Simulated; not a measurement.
# C₄H₉AlF₂: single points with varied inputs, part 2 of 2

Gaussian basis; the settings change from run to run. The steps go on from the part before.

## 6. B97/def2-SVP

Set apart from the defaults: charge -1, multiplicity 2, atoms shaken by 0.15 Å.

The input, in.yaml:

```yaml
crystal:
  periodic: [false, false, false]
  atoms:
    - {symbol: C, position_ang: [0.101985, -1.752971, 0.325487]}
    - {symbol: C, position_ang: [0.239159, -0.772341, 0.329495]}
    - {symbol: C, position_ang: [0.835409, 0.149714, -1.334197]}
    - {symbol: C, position_ang: [-0.840398, 0.209749, 0.547386]}
    - {symbol: Al, position_ang: [-0.642515, 2.138169, 0.953022]}
    - {symbol: F, position_ang: [-1.647701, 3.189523, 0.884396]}
    - {symbol: F, position_ang: [1.080296, 3.188559, 0.909332]}
    - {symbol: H, position_ang: [0.890045, -2.797349, -0.327282]}
    - {symbol: H, position_ang: [-0.217088, -2.437890, 1.174011]}
    - {symbol: H, position_ang: [-0.603253, -1.964345, -0.745319]}
    - {symbol: H, position_ang: [1.332586, -0.407318, 0.832162]}
    - {symbol: H, position_ang: [0.752215, 0.940029, -1.198324]}
    - {symbol: H, position_ang: [-0.073620, -0.227465, -2.096498]}
    - {symbol: H, position_ang: [1.945735, -0.653746, -1.712248]}
    - {symbol: H, position_ang: [-2.050237, 0.287553, -0.152664]}
    - {symbol: H, position_ang: [-1.075539, -0.291046, 1.862104]}
basis:
  gaussian: {orbitals: def2-SVP}
total_charge: -1
magnetization: {spin_polarized: true, initial_magnetization: 1}
hamiltonian: {xc: {name: B97}}
```

Launch:

```console
$ dft run in.yaml --threads 4 --pin off --events-out ev --progress --plain --max-ram 11315MiB
```

What it wrote (excerpt; [...] marks lines left out):

```text
Functional definition: B97
  name "B97"
  cite "Becke, J. Chem. Phys. 107, 8554 (1997) doi:10.1063/1.475007"
[...]
      + integral(e_c_pw_opposite_spin*poly(b97_u_opposite, cos0, cos1, cos2))
1467 factors; integrals over basis functions are off by at most 1.2e-3 eV
[...]
mean field -16293.15419420 eV, -598.7623727403 hartree, gradient 7.6e-5 eV, S^2 0.755749; 1 other end points of the search recorded, 0 dependent functions left out
reference -16293.15424151 eV, -598.7623744788 hartree; 33, 32 occupied and 114, 115 virtual orbitals, 1467 factors
Total energy: -16293.15424151 eV, -598.7623744788 hartree
```

Wall time 11 s (4 threads of Intel Xeon Platinum 8488C, shared host); peak memory 0.75 GiB.

⟨S²⟩ 0.756.

## 7. B97M-V/cc-pVDZ

The input, in.yaml:

```yaml
crystal:
  periodic: [false, false, false]
  atoms:
    - {symbol: C, position_ang: [0.082369, -1.936692, 0.096093]}
    - {symbol: C, position_ang: [0.368228, -0.441516, 0.137698]}
    - {symbol: C, position_ang: [0.793355, 0.064465, -1.233743]}
    - {symbol: C, position_ang: [-0.844840, 0.337494, 0.657046]}
    - {symbol: Al, position_ang: [-0.582153, 2.254388, 0.767593]}
    - {symbol: F, position_ang: [-1.829317, 3.322115, 0.664246]}
    - {symbol: F, position_ang: [0.910142, 2.910100, 0.999184]}
    - {symbol: H, position_ang: [0.956256, -2.500478, -0.241330]}
    - {symbol: H, position_ang: [-0.201924, -2.313234, 1.081640]}
    - {symbol: H, position_ang: [-0.741079, -2.151498, -0.592469]}
    - {symbol: H, position_ang: [1.204714, -0.276318, 0.827736]}
    - {symbol: H, position_ang: [1.095032, 1.118068, -1.201624]}
    - {symbol: H, position_ang: [-0.025415, -0.033546, -1.954102]}
    - {symbol: H, position_ang: [1.645677, -0.497613, -1.622664]}
    - {symbol: H, position_ang: [-1.713478, 0.152759, 0.011271]}
    - {symbol: H, position_ang: [-1.140565, -0.031192, 1.647726]}
basis:
  gaussian: {orbitals: cc-pVDZ}
hamiltonian: {xc: {name: B97M-V}}
```

The command is unchanged.

What it wrote (excerpt; [...] marks lines left out):

```text
Functional definition: B97M-V
  name "B97M-V"
  cite "Mardirossian & Head-Gordon, J. Chem. Phys. 142, 074111 (2015) doi:10.1063/1.4907719"
  cite "Becke, J. Chem. Phys. 107, 8554 (1997) doi:10.1063/1.475007"
  cite "Vydrov & Van Voorhis, J. Chem. Phys. 133, 244103 (2010) doi:10.1063/1.3521275"
  # Of w^i u^j: cxij and so on, Table III.
[...]
  gx(w, u) = cx00 + cx01*u + cx02*u^2 + (cx10 + cx11*u)*w
  gss(w, u) = css00 + css02*u^2 + css10*w + (css32*w^3 + css42*w^4)*u^2
  gos(w, u) = cos00 + cos01*u + cos03*u^3 + cos10*w + cos32*w^3*u^2
[...]
      + integral(e_c_pw_mod_opposite_spin*gos(b97_w_opposite, b97_u_opposite)) + vv10(b, c)
1767 factors; their error is unknown
[...]
mean field -16326.95431273 eV, -600.0045041857 hartree, gradient 4.9e-5 eV, S^2 0.000000; 0 other end points of the search recorded, 0 dependent functions left out
reference -16326.95438788 eV, -600.0045069473 hartree; 32, 32 occupied and 115, 115 virtual orbitals, 1767 factors
Total energy: -16326.95438788 eV, -600.0045069473 hartree
```

Run time: 5.5 s. Hardware: 4 threads of Intel Xeon Platinum 8488C, shared host; peak memory 0.34 GiB.

## 8. wB97X/def2-TZVPD

Set apart from the defaults: multiplicity 3, high accuracy.

in.yaml, as its differences from that of step 7:

```diff
@@ -20,3 +20,5 @@
 basis:
-  gaussian: {orbitals: cc-pVDZ}
-hamiltonian: {xc: {name: B97M-V}}
+  gaussian: {orbitals: def2-TZVPD}
+magnetization: {spin_polarized: true, initial_magnetization: 2}
+hamiltonian: {xc: {name: wB97X}}
+accuracy: high
```

Launched as before.

What it wrote (excerpt; [...] marks lines left out):

```text
Functional definition: wB97X
  name "wB97X"
  cite "Chai & Head-Gordon, J. Chem. Phys. 128, 084106 (2008) doi:10.1063/1.2834918"
  cite "Becke, J. Chem. Phys. 107, 8554 (1997) doi:10.1063/1.475007"
[...]
  # The coefficients of nought are those of the uniform gas.
[...]
      + exact_x_lr(omega)
[...]
      + integral(e_c_pw_opposite_spin*poly(b97_u_opposite, 1, cos1, cos2, cos3, cos4))
5730 factors; integrals over basis functions are off by at most 6.2e-9 eV
824 factors; integrals over basis functions are off by at most 2.3e-9 eV
[...]
mean field -16325.78055081 eV, -599.9613692307 hartree, gradient 8.4e-8 eV, S^2 2.005316; 2 other end points of the search recorded, 0 dependent functions left out
reference -16325.78054994 eV, -599.9613691988 hartree; 33, 31 occupied and 319, 321 virtual orbitals, 5730 factors
Total energy: -16325.78054994 eV, -599.9613691988 hartree
```

It took 5.4 min on 4 threads of Intel Xeon Platinum 8488C, shared host; peak memory 6.8 GiB.

⟨S²⟩ 2.005.

## 9. r2SCAN0/6-31++G**

Set apart from the defaults: charge -1, multiplicity 2, restricted open-shell orbitals, D3(BJ) dispersion.

in.yaml, as its differences from that of step 8:

```diff
@@ -20,5 +20,6 @@
 basis:
-  gaussian: {orbitals: def2-TZVPD}
-magnetization: {spin_polarized: true, initial_magnetization: 2}
-hamiltonian: {xc: {name: wB97X}}
-accuracy: high
+  gaussian: {orbitals: "6-31++G**"}
+total_charge: -1
+magnetization: {spin_polarized: false, initial_magnetization: 1}
+hamiltonian: {xc: {name: r2SCAN0}, dispersion: d3bj}
+output: {forces: true}
```

Same command.

What it wrote (excerpt; [...] marks lines left out):

```text
Warning: the engine holds no damping parameters fitted to this dispersion correction and functional, so the run takes those fitted to r2scan0 beside the three-body term, which d3bj leaves out (hamiltonian.dispersion, under Limitations)
Functional definition: r2SCAN0
  name "r2SCAN0"
  cite "Bursch, Neugebauer, Ehlert & Grimme, J. Chem. Phys. 156, 134105 (2022) doi:10.1063/5.0086040"
  cite "Furness, Kaplan, Ning, Perdew & Sun, J. Phys. Chem. Lett. 11, 8208 (2020) doi:10.1021/acs.jpclett.0c02405"
  cite "Furness, Kaplan, Ning, Perdew & Sun, J. Phys. Chem. Lett. 11, 9248 (2020) doi:10.1021/acs.jpclett.0c03077"
  parent r2scan
[...]
1672 factors; integrals over basis functions are off by at most 1.0e-3 eV
[...]
mean field -16323.37386279 eV, -599.8729250773 hartree, gradient 1.6e-5 eV, S^2 0.750000; 12 other end points of the search recorded, 0 dependent functions left out
[...]
reference -16323.37389327 eV, -599.8729261975 hartree; 33, 32 occupied and 158, 159 virtual orbitals, 1672 factors
[...]
Atom 5 at    -1.829317     3.322115     0.664246 Å, force    -0.649879     0.553563    -0.115417 eV/Å
Atom 6 at     0.910142     2.910100     0.999184 Å, force     0.788164     0.336735     0.027848 eV/Å
Atom 7 at     0.956256    -2.500478    -0.241330 Å, force     0.079964    -0.051744    -0.037001 eV/Å
Atom 8 at    -0.201924    -2.313234     1.081640 Å, force    -0.008210     0.033248     0.001931 eV/Å
Atom 9 at    -0.741079    -2.151498    -0.592469 Å, force     0.028667     0.027113     0.037985 eV/Å
Atom 10 at     1.204714    -0.276318     0.827736 Å, force    -0.024577    -0.018166    -0.007462 eV/Å
Atom 11 at     1.095032     1.118068    -1.201624 Å, force    -0.065328    -0.034073     0.002298 eV/Å
Atom 12 at    -0.025415    -0.033546    -1.954102 Å, force     0.051416     0.043638     0.047790 eV/Å
Atom 13 at     1.645677    -0.497613    -1.622664 Å, force     0.071437    -0.084722    -0.024968 eV/Å
Atom 14 at    -1.713478     0.152759     0.011271 Å, force    -0.020149    -0.008280    -0.045323 eV/Å
Atom 15 at    -1.140565    -0.031192     1.647726 Å, force     0.004756     0.053122     0.103160 eV/Å
Dipole moment:     0.288350    -0.207962    -0.508622 e Å
```

Run time: 33 s. Hardware: 4 threads of Intel Xeon Platinum 8488C, shared host; peak memory 0.88 GiB.

Largest force 0.861 eV/Å.

## 10. revPBE/def2-SVPD

Set apart from the defaults: atoms shaken by 0.03 Å, D3(BJ) dispersion.

The input, in.yaml:

```yaml
crystal:
  periodic: [false, false, false]
  atoms:
    - {symbol: C, position_ang: [0.108219, -1.962534, 0.127984]}
    - {symbol: C, position_ang: [0.393150, -0.422632, 0.089837]}
    - {symbol: C, position_ang: [0.776570, 0.060323, -1.283689]}
    - {symbol: C, position_ang: [-0.821219, 0.304003, 0.646178]}
    - {symbol: Al, position_ang: [-0.580223, 2.244145, 0.749809]}
    - {symbol: F, position_ang: [-1.747775, 3.307454, 0.606723]}
    - {symbol: F, position_ang: [0.918487, 2.941410, 0.978767]}
    - {symbol: H, position_ang: [0.956855, -2.482470, -0.247057]}
    - {symbol: H, position_ang: [-0.212246, -2.369387, 1.118552]}
    - {symbol: H, position_ang: [-0.690534, -2.188450, -0.597598]}
    - {symbol: H, position_ang: [1.150729, -0.246549, 0.802319]}
    - {symbol: H, position_ang: [1.109327, 1.125696, -1.193891]}
    - {symbol: H, position_ang: [-0.036861, -0.018921, -1.937828]}
    - {symbol: H, position_ang: [1.675228, -0.469054, -1.641696]}
    - {symbol: H, position_ang: [-1.690619, 0.130232, 0.014340]}
    - {symbol: H, position_ang: [-1.154460, -0.069884, 1.656429]}
basis:
  gaussian: {orbitals: def2-SVPD}
hamiltonian: {xc: {name: revPBE}, dispersion: d3bj}
output: {forces: true}
```

The command is unchanged.

What it wrote (excerpt; [...] marks lines left out):

```text
Functional definition: revPBE
  name "revPBE"
  cite "Zhang & Yang, Phys. Rev. Lett. 80, 890 (1998) doi:10.1103/PhysRevLett.80.890"
  cite "Perdew, Burke & Ernzerhof, Phys. Rev. Lett. 77, 3865 (1996) doi:10.1103/PhysRevLett.77.3865"
[...]
1851 factors; their error is unknown
[...]
mean field -16316.22146159 eV, -599.6100791815 hartree, gradient 4.5e-5 eV, S^2 0.000000; 0 other end points of the search recorded, 0 dependent functions left out
[...]
reference -16316.22153598 eV, -599.6100819150 hartree; 32, 32 occupied and 190, 190 virtual orbitals, 1851 factors
Total energy: -16317.10471533 eV, -599.6425381575 hartree
Atom 0 at     0.108219    -1.962534     0.127984 Å, force    -0.941786     0.910048    -0.040183 eV/Å
Atom 1 at     0.393150    -0.422632     0.089837 Å, force    -1.702183    -1.739857     0.458539 eV/Å
[...]
Atom 6 at     0.918487     2.941410     0.978767 Å, force     0.896852     0.254999     0.161109 eV/Å
Atom 7 at     0.956855    -2.482470    -0.247057 Å, force     1.350291    -0.928080    -0.239949 eV/Å
Atom 8 at    -0.212246    -2.369387     1.118552 Å, force     0.274842     0.345407    -0.274603 eV/Å
Atom 9 at    -0.690534    -2.188450    -0.597598 Å, force    -0.345042    -0.028913    -0.041697 eV/Å
Atom 10 at     1.150729    -0.246549     0.802319 Å, force     1.814487     0.321418     0.979201 eV/Å
Atom 11 at     1.109327     1.125696    -1.193891 Å, force    -0.233480    -0.139125    -0.260864 eV/Å
Atom 12 at    -0.036861    -0.018921    -1.937828 Å, force    -1.540824    -0.191216    -1.602202 eV/Å
Atom 13 at     1.675228    -0.469054    -1.641696 Å, force    -0.105219    -0.199142    -0.300696 eV/Å
Atom 14 at    -1.690619     0.130232     0.014340 Å, force    -0.663402    -0.108255    -0.500192 eV/Å
Atom 15 at    -1.154460    -0.069884     1.656429 Å, force     0.372229     0.057628    -0.397987 eV/Å
Dipole moment:    -0.060459    -0.550529    -0.053404 e Å
```

It took 2.2 s on 4 threads of Intel Xeon Platinum 8488C, shared host; peak memory 0.34 GiB.

Largest force 3.871 eV/Å, dipole 2.67 D.

## 11. The runs in one table

| level | charge | multiplicity | geometry | functions | energy (eV) | time |
| --- | --- | --- | --- | --- | --- | --- |
| PBE0-DH/6-31G* | 0 | 1 | relaxed, point charge | 127 | -16314.456 | 6 s |
| PBE-QIDH/def2-mTZVP | 0 | 1 | relaxed | 163 | -16313.955 | 14 s |
| CAM-B3LYP/def2-TZVP | 0 | 1 | relaxed | 277 | -16331.099 | 6.5 s |
| r2SCAN/aug-pcseg-2 | -1 | 2 | shaken, point charge | 533 | -16331.971 | 1.8 min |
| B97/def2-SVP | -1 | 2 | shaken | 147 | -16293.154 | 11 s |
| B97M-V/cc-pVDZ | 0 | 1 | relaxed | 147 | -16326.954 | 5.5 s |
| wB97X/def2-TZVPD | 0 | 3 | relaxed | 352 | -16325.781 | 5.4 min |
| r2SCAN0/6-31++G** | -1 | 2 | relaxed | 191 | -16323.492 | 33 s |
| revPBE/def2-SVPD | 0 | 1 | shaken | 222 | -16317.105 | 2.2 s |

## 12. What came out

The summary covers parts 1 to 2.

```
                                         quantity                      value
                                             runs                          9
                                         quickest    revPBE/def2-SVPD, 2.2 s
                                          slowest  wB97X/def2-TZVPD, 5.4 min
spread of total energies, same state and geometry                    17.1 eV
                  dipole, same state and geometry             2.51 to 2.65 D
```

Run time spans a factor of 145, from revPBE/def2-SVPD to wB97X/def2-TZVPD. The jobs differ in tasks and options as well as level. Total energies at one charge and spin differ by 17 eV between levels, so only differences within one level mean anything. At the PBE0-D4/def2-TZVP geometry and in the same state, the sound runs without point charges leave forces up to 0.18 eV/Å (PBE-QIDH/def2-mTZVP), against 3.9 eV/Å where the atoms were moved.
